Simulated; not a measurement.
Mn2Ge: the effect of functional

The system is Mn2Ge.

```
CELL_PARAMETERS angstrom
0.00000 2.69405 2.69405
2.69405 0.00000 2.69405
2.69405 2.69405 0.00000
ATOMIC_POSITIONS crystal
Ge 0.75000 0.75000 0.75000
Mn 0.25000 0.25000 0.25000
Mn 0.00000 0.00000 0.00000
```

The cell comes from a database or a generator and needn't be the stable form of this composition.

The cell isn't the ideal one: volume scaled by 0.96.

Alike in all runs:

| Property | Result |
| --- | --- |
| Program | unnamed code |
| Task | single point |
| Potentials or basis | built-in PAW |
| k mesh | 8 × 8 × 8 |
| Occupations | fermi-dirac, width 0.05 eV |
| Spin | collinear spin, ferromagnetic start |
| Starting moments | [0.0, 4.0, 4.0] μB |

Q: One run gave: pressure -3.2 GPa. Which functional did it use?
A. r2SCAN
B. LDA
C. PBEsol
D. PBE

A: B.

| functional | cutoff | pressure (GPa) |
| --- | --- | --- |
| r2SCAN | 500 eV (not typed: the program's choice for these potentials) | 24.9 |
| LDA | 420 eV (not typed: the program's choice for these potentials) | -3.2 |
| PBE | 420 eV (not typed: the program's choice for these potentials) | 13.9 |
| PBEsol | 420 eV (not typed: the program's choice for these potentials) | 5.3 |

Caveats: the starting moments weren't kept; the PAW data sets come from PBE, with cores solved anew for the run's functional, which leaves a small shift of forces and pressure (some runs); the magnetic or orbital state may not be the lowest (some runs).

Wall time of the runs with 3 atoms in the input: LDA single point, 13 s; PBEsol single point, 13 s; PBE single point, 16 s; r2SCAN single point, 31 s. They ran on one thread of Intel Xeon at 2.3 GHz. Launch command: `dft run input.yaml --threads 1 --pin off --max-ram 3584MiB --backend cpu --events-out ev --progress --plain --runs-dir out`. Each time covers all that its run computed. The hosts were shared with other jobs. The program was a development build.
